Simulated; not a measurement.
Crystal: TiClO.

```
Ti Cl O
1.0
     3.38000    0.00000    0.00000
     0.00000    3.79000    0.00000
     0.00000    0.00000    8.03000
Ti Cl O
2 2 2
Direct
  0.50000 0.00000 0.87800
  0.00000 0.50000 0.12200
  0.00000 0.00000 0.68000
  0.50000 0.50000 0.32000
  0.00000 0.00000 0.06500
  0.50000 0.50000 0.93500
```

```yaml
Program: an electronic-structure code
Task: relaxation of cell and atoms
Functional: PBE
Potentials_or_basis: built-in PAW
Cutoff: "420 eV (not typed: the program's choice for these potentials)"
k_mesh: 6 × 5 × 3
Occupations: fermi-dirac, width 0.05 eV
Spin: no spin polarisation
Hubbard_terms: Ti d U = 6 eV
```

At the start: volume 17.14 Å³/atom.

How do energy, volume and symmetry change on relaxing?

It ends after 19 steps and the volume is 19.40 Å³/atom (+13.2 %); space group Pmmn (No. 59, to 0.05 Å).

The path:
```tsv
step	energy change (eV)	largest force (eV/Å)	volume (Å³)
1	0.0000	1.9337	102.87
2	-0.4421	0.3591	102.50
3	-0.4856	0.1847	108.38
4	-0.4933	0.0368	108.23
5	-0.4942	0.0057	107.95
6	-0.5194	0.0056	107.95
7	-0.5241	0.0206	109.84
8	-0.5225	0.0644	112.43
9	-0.5218	0.0416	112.78
10	-0.5222	0.0022	112.69
11	-0.5332	0.0019	112.69
12	-0.5327	0.0043	114.00
13	-0.5312	0.0062	115.14
14	-0.5312	0.0049	115.16
15	-0.5354	0.0048	115.16
16	-0.5352	0.0195	115.40
17	-0.5344	0.0041	116.08
18	-0.5340	0.0005	116.41
19	-0.5359	0.0005	116.41
```

Final structure:
```cif
data_structure
_symmetry_space_group_name_H-M 'P 1'
_symmetry_Int_Tables_number 1
_cell_length_a 3.1950
_cell_length_b 3.8833
_cell_length_c 9.3825
_cell_angle_alpha 90.000
_cell_angle_beta 90.000
_cell_angle_gamma 90.000
_cell_volume 116.41
loop_
_atom_site_label
_atom_site_type_symbol
_atom_site_fract_x
_atom_site_fract_y
_atom_site_fract_z
_atom_site_occupancy
Ti1 Ti 0.50000 0.00000 0.89074 1
Ti2 Ti 0.00000 0.50000 0.10926 1
Cl1 Cl 0.00000 0.00000 0.69705 1
Cl2 Cl 0.50000 0.50000 0.30295 1
O1 O 0.00000 0.00000 0.05406 1
O2 O 0.50000 0.50000 0.94594 1
```

Caveat: the plane-wave basis is chosen anew once the cell has moved, so the energies of steps on either side of that aren't comparable; this functional lacks dispersion, which binds the layers, so the pressure and a relaxed spacing across them are unreliable; U without spin polarisation on a metal has little footing.

Run time: the PBE+U cell relaxation behind this (6 atoms in its input) took 63 s of wall time on 2 threads of Arm Neoverse V2, with a peak memory of 0.48 GiB. Command: `dft run input.yaml --threads 2 --pin off --max-ram 5632MiB --backend cpu --events-out ev --progress --plain --runs-dir out`. The host was shared, so the time is rough. The program was a development build.
